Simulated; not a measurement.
# LaSb12Os4: from the listed structure to its properties

The task, for LaSb12Os4: relax cell and atoms and see whether it has a gap, which orbitals make up the states near it and how charge is shared.

Computed with an electronic-structure code (DFT LDA, scalar-relativistic, plane waves, PAW, unless a step's input says otherwise).

## 1. The starting structure

Symmetry: Im-3, No. 204, cubic system. The conventional cell has a = 9.366 Å, b = 9.366 Å, c = 9.366 Å, α = 90.00°, β = 90.00°, γ = 90.00°. La (site symmetry m-3) has 12 Sb at 3.51 Å in its first shell of neighbours. Around Sb (site symmetry m) lie 2 Os at 2.64 Å and 2 Sb at 2.95 to 2.99 Å. Os (site symmetry -3) has 6 Sb at 2.64 Å in its first shell of neighbours.

Structure file:

```cif
data_structure
_symmetry_space_group_name_H-M 'Im-3'
_symmetry_Int_Tables_number 204
_cell_length_a 9.3662
_cell_length_b 9.3662
_cell_length_c 9.3662
_cell_angle_alpha 90.000
_cell_angle_beta 90.000
_cell_angle_gamma 90.000
_cell_volume 821.66
loop_
_atom_site_label
_atom_site_type_symbol
_atom_site_symmetry_multiplicity
_atom_site_Wyckoff_symbol
_atom_site_fract_x
_atom_site_fract_y
_atom_site_fract_z
_atom_site_occupancy
La1 La 2 a 0.00000 0.00000 0.00000 1
Sb1 Sb 24 g 0.15736 0.34039 0.00000 1
Os1 Os 8 c 0.25000 0.25000 0.75000 1
```

The structure comes from the Materials Project (structure only).

(A quick probe on a coarse mesh, which set the mesh and smearing, is not shown.)

## 3. Relaxing cell and atoms

input.yaml reads:

```yaml
crystal:
  lattice:
    - [-4.6831026083, 4.6831026083, 4.6831026083]
    - [4.6831026083, -4.6831026083, 4.6831026083]
    - [4.6831026083, 4.6831026083, -4.6831026083]
  atoms:
    - { symbol: La, position: [0.0, 0.0, 0.0] }
    - { symbol: Sb, position: [0.34038957, 0.15736071, 0.49775028] }
    - { symbol: Sb, position: [0.65961043, 0.84263929, 0.50224972] }
    - { symbol: Sb, position: [0.65961043, 0.15736071, 0.81697114] }
    - { symbol: Sb, position: [0.34038957, 0.84263929, 0.18302886] }
    - { symbol: Sb, position: [0.18302886, 0.34038957, 0.84263929] }
    - { symbol: Sb, position: [0.81697114, 0.65961043, 0.15736071] }
    - { symbol: Sb, position: [0.50224972, 0.65961043, 0.84263929] }
    - { symbol: Sb, position: [0.49775028, 0.34038957, 0.15736071] }
    - { symbol: Sb, position: [0.84263929, 0.50224972, 0.65961043] }
    - { symbol: Sb, position: [0.15736071, 0.49775028, 0.34038957] }
    - { symbol: Sb, position: [0.84263929, 0.18302886, 0.34038957] }
    - { symbol: Sb, position: [0.15736071, 0.81697114, 0.65961043] }
    - { symbol: Os, position: [0.0, 0.0, 0.5] }
    - { symbol: Os, position: [0.5, 0.5, 0.5] }
    - { symbol: Os, position: [0.0, 0.5, 0.0] }
    - { symbol: Os, position: [0.5, 0.0, 0.0] }
basis:
  ecutwfc: 420
kpoints:
  mp_grid: { grid: [6, 6, 6] }
hamiltonian:
  xc: lda
scf:
  occupations: { method: gaussian, width: 0.1 }
output:
  forces: true
  stress: true
  eigenvalues: true
  write_density: true
  write_potential: true
  elf: true
  volumetric_format: npy
relax:
  adjacent_minimum: "off"
  f_tol: 0.005
  max_steps: 80
  cell: { stress_tol: 0.05 }
```

The run is started by

```sh
> dft run input.yaml --threads 8 --pin off --max-ram 22528MiB --backend cpu --events-out ev --progress --plain --runs-dir out
```

Further runs follow: static run: bands, density of states and charges.

**Question.** What will these runs give? Wanted: relaxed cell; volume; gap; states at the Fermi level.

The runs gave:

```
                   quantity                                                                      value
relaxed cell (conventional)  a = 9.249 Å, b = 9.249 Å, c = 9.249 Å, α = 90.00°, β = 90.00°, γ = 90.00°
       space group (0.01 Å)                                                             Im-3 (No. 204)
                     volume                                                              23.27 Å³/atom
                        gap                                                               none (metal)
  states at the Fermi level                                                      14.91 per eV per cell
```

In words: Relaxation lowered the volume by 3.7 %. A measured lattice constant a of LaSb12Os4 is 9.309 Å (powder; “Anomalous low temperature state of CeOs4Sb12: Magnetic field and La-impurity study”, 2004, arxiv:cond-mat/0407384); the calculated 9.249 Å misses it by -0.6 %. That is the cell relaxed with LDA, without thermal expansion or zero-point motion. There is no gap at this level. Of the projected weight within 0.25 eV of the Fermi level, the largest part is Sb 5p (54 %) and Os 5d (38 %). Spin-orbit coupling is left out, which matters for the bands of La, Os, Sb.

**Sources of the measured values.**

From “Anomalous low temperature state of CeOs4Sb12: Magnetic field and La-impurity study”, 2004, arxiv:cond-mat/0407384, for a powder of LaSb12Os4: lattice constant a 9.309 ± 0.002 Å.

Wall time of the runs with 17 atoms in the input: LDA single point (2 runs), 3.4 to 40 s each; LDA cell relaxation, 52 s. They ran on 8 threads of Intel Xeon Platinum 8488C (Sapphire Rapids). Each time covers all that its run computed. The hosts were shared with other jobs. The program was a development build.
